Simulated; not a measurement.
**(F2B-mu-H)2 (B₂H₂F₄): one molecule under many settings**

How do the results and run time of (F2B-mu-H)2 (B₂H₂F₄) respond when the settings are drawn wide?

Computed with an electronic-structure code, Gaussian basis. Level: the settings change from run to run.

### Step 1. The relaxed structure

An earlier PBE0-D4/def2-SVP relaxation fixed the geometry.

8 atoms, charge 0, spin multiplicity 1.

Atoms are counted from 1 here; the program's logs count them from 0.

Bond lengths: B1–F2 1.329 Å, B1–F3 1.329 Å, B1–H4 1.361 Å, B1–B5 1.802 Å, B1–H8 1.361 Å, H4–B5 1.361 Å, B5–F6 1.329 Å, B5–F7 1.329 Å, B5–H8 1.361 Å. Angles: F2–B1–F3 120.7°, F2–B1–H4 109.1°, F2–B1–B5 119.6°, F2–B1–H8 109.1°, F3–B1–H4 109.1°, F3–B1–B5 119.6°, F3–B1–H8 109.1°, H4–B1–B5 48.5°, H4–B1–H8 97.1°, B5–B1–H8 48.5°, B1–H4–B5 82.9°, B1–B5–H4 48.5°, B1–B5–F6 119.6°, B1–B5–F7 119.6°, B1–B5–H8 48.5°, H4–B5–F6 109.1°, H4–B5–F7 109.1°, H4–B5–H8 97.1° and more.

### Step 2. wB97M-V/def2-mTZVPP

This run has a grid of angular degree 11.

Input file in.yaml:

```yaml
crystal:
  periodic: [false, false, false]
  atoms:
    - {symbol: B, position_ang: [-0.564729, -0.149728, 0.686176]}
    - {symbol: F, position_ang: [-1.275211, -1.272400, 0.719738]}
    - {symbol: F, position_ang: [-0.677975, 0.754539, 1.653535]}
    - {symbol: H, position_ang: [0.749787, -0.459080, 0.516933]}
    - {symbol: B, position_ang: [0.564738, 0.149723, -0.686171]}
    - {symbol: F, position_ang: [0.677981, -0.754523, -1.653550]}
    - {symbol: F, position_ang: [1.275196, 1.272411, -0.719727]}
    - {symbol: H, position_ang: [-0.749788, 0.459059, -0.516933]}
basis:
  gaussian: {orbitals: def2-mTZVPP, final_grid: {core_spheres: 5, valence_spheres: 4, degree: 11}}
hamiltonian: {xc: {name: wB97M-V}}
scf: {omitted_lower_state_checks: [starts]}
output: {forces: true}
```

Command:

```
$ dft run in.yaml --threads 4 --pin off --events-out ev --progress --plain --max-ram 3916MiB
```

The log of the run:

```text
Functional definition: wB97M-V
  name "wB97M-V"
  cite "Mardirossian & Head-Gordon, J. Chem. Phys. 144, 214110 (2016) doi:10.1063/1.4952647"
  cite "Becke, J. Chem. Phys. 107, 8554 (1997) doi:10.1063/1.475007"
  cite "Vydrov & Van Voorhis, J. Chem. Phys. 133, 244103 (2010) doi:10.1063/1.3521275"
  # Of w^i u^j: cxij and so on, Table III.
  parameter omega = 0.3/bohr
  parameter cx = 0.15
  parameter cx01 = 1.007
  parameter cx10 = 0.259
  parameter css00 = 0.443
  parameter css04 = -1.437
  parameter css10 = -4.535
  parameter css20 = -3.390
  parameter css43 = 4.278
  parameter cos00 = 1.000
  parameter cos10 = 1.358
  parameter cos20 = 2.924
  parameter cos21 = -8.812
  parameter cos60 = -1.390
  parameter cos61 = 9.142
  parameter b = 6.0
  parameter c = 0.01
  gx(w, u) = 1 - cx + cx01*u + cx10*w
  gss(w, u) = css00 + css04*u^4 + css10*w + css20*w^2 + css43*w^4*u^3
  gos(w, u) = cos00 + cos10*w + (cos20 + cos21*u)*w^2 + (cos60 + cos61*u)*w^6
  exchange = spin_sum(e_x_unif_sr(omega)*gx(b97_w, b97_u_x)) + cx*exact_x_sr(omega) + exact_x_lr(omega)
  correlation = spin_sum(e_c_pw_mod_same_spin*gss(b97_w, b97_u_same))
      + integral(e_c_pw_mod_opposite_spin*gos(b97_w_opposite, b97_u_opposite)) + vv10(b, c)
these checks for a lower state are left out or cut short: starts
1072 factors; their error is unknown
300 factors; integrals over basis functions are off by at most 9.5e-6 eV
mean field evaluation 1: about -12256.1597 eV, gradient 5.2e1 eV
mean field evaluation 2: about -12255.9257 eV, gradient 6.0e1 eV
mean field evaluation 4: about -12260.2273 eV, gradient 2.1e-1 eV
mean field evaluation 8: about -12260.2368 eV, gradient 1.5e-1 eV
mean field evaluation 16: about -12260.2368 eV, gradient 4.7e-6 eV
mean field -12260.23682462 eV, -450.5553930178 hartree, gradient 6.7e-6 eV, S^2 0.000000; 0 other end points of the search recorded, 0 dependent functions left out
the calculation of the forces begins
reference -12260.23687920 eV, -450.5553950237 hartree; 24, 24 occupied and 120, 120 virtual orbitals, 1072 factors
Total energy: -12260.23687920 eV, -450.5553950237 hartree
Atom 0 at    -0.564729    -0.149728     0.686176 Å, force     0.095357     0.025334    -0.115890 eV/Å
Atom 1 at    -1.275211    -1.272400     0.719738 Å, force    -0.091019    -0.215361    -0.059399 eV/Å
Atom 2 at    -0.677975     0.754539     1.653535 Å, force     0.031258     0.199591     0.131736 eV/Å
Atom 3 at     0.749787    -0.459080     0.516933 Å, force    -0.167250     0.102604    -0.115731 eV/Å
Atom 4 at     0.564738     0.149723    -0.686171 Å, force    -0.095581    -0.025209     0.115759 eV/Å
Atom 5 at     0.677981    -0.754523    -1.653550 Å, force    -0.031182    -0.199622    -0.131678 eV/Å
Atom 6 at     1.275196     1.272411    -0.719727 Å, force     0.091054     0.215270     0.059462 eV/Å
Atom 7 at    -0.749788     0.459059    -0.516933 Å, force     0.167362    -0.102608     0.115740 eV/Å
Dipole moment:     0.000010    -0.000010     0.000002 e Å
Checks for a lower state left out: starts
```

Run time: 2.6 s. Hardware: 4 threads of Arm Neoverse V2, shared host.

Largest force 0.241 eV/Å, dipole 0.00 D.

### Step 3. PBE0/def2-SVPD

Set apart from the defaults: coordinates scaled by 1.25, a point charge of 0.50 e beside it, D3(BJ) with three-body dispersion.

Input file in.yaml:

```yaml
crystal:
  periodic: [false, false, false]
  atoms:
    - {symbol: B, position_ang: [-0.705912, -0.187160, 0.857720]}
    - {symbol: F, position_ang: [-1.594013, -1.590500, 0.899672]}
    - {symbol: F, position_ang: [-0.847469, 0.943174, 2.066918]}
    - {symbol: H, position_ang: [0.937234, -0.573850, 0.646166]}
    - {symbol: B, position_ang: [0.705923, 0.187153, -0.857714]}
    - {symbol: F, position_ang: [0.847477, -0.943154, -2.066938]}
    - {symbol: F, position_ang: [1.593995, 1.590514, -0.899658]}
    - {symbol: H, position_ang: [-0.937234, 0.573823, -0.646166]}
basis:
  gaussian: {orbitals: def2-SVPD, point_charges: [{charge: 0.50, position_ang: [5.318, 0.029, -0.729]}]}
hamiltonian: {xc: {name: PBE0}, dispersion: d3bjatm}
scf: {omitted_lower_state_checks: [starts]}
output: {forces: true}
```

Launched as before.

The log of the run:

```text
Functional definition: PBE0
  name "PBE0"
  cite "Adamo & Barone, J. Chem. Phys. 110, 6158 (1999) doi:10.1063/1.478522"
  cite "Perdew, Burke & Ernzerhof, Phys. Rev. Lett. 77, 3865 (1996) doi:10.1103/PhysRevLett.77.3865"
  parent pbe
  parameter a = 0.25
  parameter kappa = 0.804
  parameter beta = 0.06672455060314922
  exchange = (1 - a)*pbe_x(kappa = kappa, mu = beta*pi^2/3) + a*exact_x
  correlation = pbe_c(beta = beta)
these checks for a lower state are left out or cut short: starts
1186 factors; their error is unknown
mean field evaluation 1: about -12222.4673 eV, gradient 6.1e1 eV
mean field evaluation 2: about -12185.8896 eV, gradient 1.6e2 eV
mean field evaluation 4: about -12229.2578 eV, gradient 2.9e0 eV
mean field evaluation 8: about -12229.2743 eV, gradient 6.3e-2 eV
mean field evaluation 16: about -12229.3484 eV, gradient 2.3e-4 eV
mean field -12229.34835835 eV, -449.4202628193 hartree, gradient 1.7e-5 eV, S^2 0.000000; 0 other end points of the search recorded, 0 dependent functions left out
the calculation of the forces begins
reference -12229.34839805 eV, -449.4202642782 hartree; 24, 24 occupied and 124, 124 virtual orbitals, 1186 factors
Total energy: -12229.47037634 eV, -449.4247468977 hartree
Atom 0 at    -0.705912    -0.187160     0.857720 Å, force    -1.437605    -0.341067     1.596395 eV/Å
Atom 1 at    -1.594013    -1.590500     0.899672 Å, force     3.599618     5.550624    -0.243918 eV/Å
Atom 2 at    -0.847469     0.943174     2.066918 Å, force     0.657619    -4.432483    -4.835434 eV/Å
Atom 3 at     0.937234    -0.573850     0.646166 Å, force    -1.749638     1.124879    -1.331029 eV/Å
Atom 4 at     0.705923     0.187153    -0.857714 Å, force     0.785899     0.198958    -1.299857 eV/Å
Atom 5 at     0.847477    -0.943154    -2.066938 Å, force    -0.473242     4.395516     4.744540 eV/Å
Atom 6 at     1.593995     1.590514    -0.899658 Å, force    -3.282284    -5.420315     0.201021 eV/Å
Atom 7 at    -0.937234     0.573823    -0.646166 Å, force     1.896646    -1.106751     1.196683 eV/Å
Dipole moment:    -0.129763    -0.008938     0.034791 e Å
Checks for a lower state left out: starts
```

Wall time 1.7 s (4 threads of Arm Neoverse V2, shared host).

Largest force 6.620 eV/Å, dipole 0.65 D.

### Step 4. SVWN5/def2-TZVP

Options: charge -1, multiplicity 2.

Input file in.yaml:

```yaml
crystal:
  periodic: [false, false, false]
  atoms:
    - {symbol: B, position_ang: [-0.564729, -0.149728, 0.686176]}
    - {symbol: F, position_ang: [-1.275211, -1.272400, 0.719738]}
    - {symbol: F, position_ang: [-0.677975, 0.754539, 1.653535]}
    - {symbol: H, position_ang: [0.749787, -0.459080, 0.516933]}
    - {symbol: B, position_ang: [0.564738, 0.149723, -0.686171]}
    - {symbol: F, position_ang: [0.677981, -0.754523, -1.653550]}
    - {symbol: F, position_ang: [1.275196, 1.272411, -0.719727]}
    - {symbol: H, position_ang: [-0.749788, 0.459059, -0.516933]}
basis:
  gaussian: {orbitals: def2-TZVP}
total_charge: -1
magnetization: {spin_polarized: true, initial_magnetization: 1}
hamiltonian: {xc: {name: SVWN5}}
scf: {omitted_lower_state_checks: [starts]}
output: {forces: true}
```

The command is unchanged.

The log of the run:

```text
Functional definition: SVWN5
  name "SVWN5"
  cite "Dirac, Proc. Camb. Phil. Soc. 26, 376 (1930) doi:10.1017/S0305004100016108"
  cite "Slater, Phys. Rev. 81, 385 (1951) doi:10.1103/PhysRev.81.385"
  cite "Vosko, Wilk & Nusair, Can. J. Phys. 58, 1200 (1980) doi:10.1139/p80-159"
  exchange = slater_x
  correlation = vwn5_c
these checks for a lower state are left out or cut short: starts
1050 factors; their error is unknown
mean field evaluation 1: about -12177.5802 eV, gradient 1.5e1 eV
mean field evaluation 2: about -12176.8823 eV, gradient 2.1e1 eV
mean field evaluation 4: about -12178.8850 eV, gradient 1.3e0 eV
mean field evaluation 8: about -12178.8830 eV, gradient 1.2e-1 eV
mean field evaluation 16: about -12178.8831 eV, gradient 2.8e-5 eV
mean field -12178.88307764 eV, -447.5656979598 hartree, gradient 2.8e-5 eV, S^2 0.750491; 0 other end points of the search recorded, 0 dependent functions left out
the calculation of the forces begins
reference -12178.88311618 eV, -447.5656993763 hartree; 25, 24 occupied and 173, 174 virtual orbitals, 1050 factors
Total energy: -12178.88311618 eV, -447.5656993763 hartree
Atom 0 at    -0.564729    -0.149728     0.686176 Å, force     1.227855     0.325859    -1.492505 eV/Å
Atom 1 at    -1.275211    -1.272400     0.719738 Å, force    -0.301962    -0.553792    -0.053754 eV/Å
Atom 2 at    -0.677975     0.754539     1.653535 Å, force     0.000845     0.473891     0.419677 eV/Å
Atom 3 at     0.749787    -0.459080     0.516933 Å, force     0.877770    -0.537213     0.604695 eV/Å
Atom 4 at     0.564738     0.149723    -0.686171 Å, force    -1.228000    -0.325777     1.492424 eV/Å
Atom 5 at     0.677981    -0.754523    -1.653550 Å, force    -0.000788    -0.473913    -0.419620 eV/Å
Atom 6 at     1.275196     1.272411    -0.719727 Å, force     0.301996     0.553722     0.053801 eV/Å
Atom 7 at    -0.749788     0.459059    -0.516933 Å, force    -0.877716     0.537222    -0.604718 eV/Å
Dipole moment:    -0.000005     0.000011    -0.000003 e Å
Checks for a lower state left out: starts
```

It took 1.4 s on 4 threads of Arm Neoverse V2, shared host.

Largest force 1.960 eV/Å, ⟨S²⟩ 0.750.

### Step 5. r2SCANh/def2-mTZVPP

Options: atoms shaken by 0.15 Å, D3(BJ) with three-body dispersion.

Input file in.yaml:

```yaml
crystal:
  periodic: [false, false, false]
  atoms:
    - {symbol: B, position_ang: [-0.493387, 0.140338, 0.652763]}
    - {symbol: F, position_ang: [-1.291994, -1.378226, 0.713862]}
    - {symbol: F, position_ang: [-0.838052, 0.804071, 1.501836]}
    - {symbol: H, position_ang: [0.644250, -0.229444, 0.489728]}
    - {symbol: B, position_ang: [0.416002, 0.199934, -0.762235]}
    - {symbol: F, position_ang: [0.531972, -0.891242, -1.597046]}
    - {symbol: F, position_ang: [1.325576, 1.084183, -0.892712]}
    - {symbol: H, position_ang: [-0.847021, 0.324392, -0.605397]}
basis:
  gaussian: {orbitals: def2-mTZVPP}
hamiltonian: {xc: {name: r2SCANh}, dispersion: d3bjatm}
scf: {omitted_lower_state_checks: [starts]}
```

Launched as before.

The log of the run:

```text
Functional definition: r2SCANh
  name "r2SCANh"
  cite "Bursch, Neugebauer, Ehlert & Grimme, J. Chem. Phys. 156, 134105 (2022) doi:10.1063/5.0086040"
  cite "Furness, Kaplan, Ning, Perdew & Sun, J. Phys. Chem. Lett. 11, 8208 (2020) doi:10.1021/acs.jpclett.0c02405"
  cite "Furness, Kaplan, Ning, Perdew & Sun, J. Phys. Chem. Lett. 11, 9248 (2020) doi:10.1021/acs.jpclett.0c03077"
  parent r2scan
  parameter a = 0.1
  parameter k0 = 0.174
  parameter k1 = 0.065
  parameter a1 = 4.9479
  exchange = (1 - a)*r2scan_x(k0 = k0, k1 = k1, a1 = a1) + a*exact_x
  correlation = r2scan_c
these checks for a lower state are left out or cut short: starts
1072 factors; their error is unknown
mean field evaluation 1: about -12250.5383 eV, gradient 5.5e1 eV
mean field evaluation 2: about -12243.6617 eV, gradient 8.9e1 eV
mean field evaluation 4: about -12254.4606 eV, gradient 3.8e0 eV
mean field evaluation 8: about -12254.4822 eV, gradient 9.9e-2 eV
mean field evaluation 16: about -12254.4881 eV, gradient 3.3e-5 eV
mean field -12254.48812772 eV, -450.3441323034 hartree, gradient 3.3e-5 eV, S^2 0.000000; 0 other end points of the search recorded, 0 dependent functions left out
reference -12254.48813918 eV, -450.3441327245 hartree; 24, 24 occupied and 120, 120 virtual orbitals, 1072 factors
Total energy: -12254.51864148 eV, -450.3452536633 hartree
Checks for a lower state left out: starts
```

Wall time 2.3 s (4 threads of Arm Neoverse V2, shared host).

### Step 6. All runs side by side

| level | charge | multiplicity | geometry | functions | energy (eV) | time |
| --- | --- | --- | --- | --- | --- | --- |
| wB97M-V/def2-mTZVPP | 0 | 1 | relaxed | 144 | -12260.237 | 2.6 s |
| PBE0/def2-SVPD | 0 | 1 | scaled, point charge | 148 | -12229.470 | 1.7 s |
| SVWN5/def2-TZVP | -1 | 2 | relaxed | 198 | -12178.883 | 1.4 s |
| r2SCANh/def2-mTZVPP | 0 | 1 | shaken | 144 | -12254.519 | 2.3 s |

### Step 7. What came out

| quantity | value |
| --- | --- |
| runs | 4 |
| quickest | SVWN5/def2-TZVP, 1.4 s |
| slowest | wB97M-V/def2-mTZVPP, 2.6 s |

**Reading.** The runs differ in state or geometry as well as level, so their energies can't be set against each other. The times lie within a factor of two. At the PBE0-D4/def2-SVP geometry and in the same state, the sound runs without point charges leave forces up to 0.24 eV/Å (wB97M-V/def2-mTZVPP).
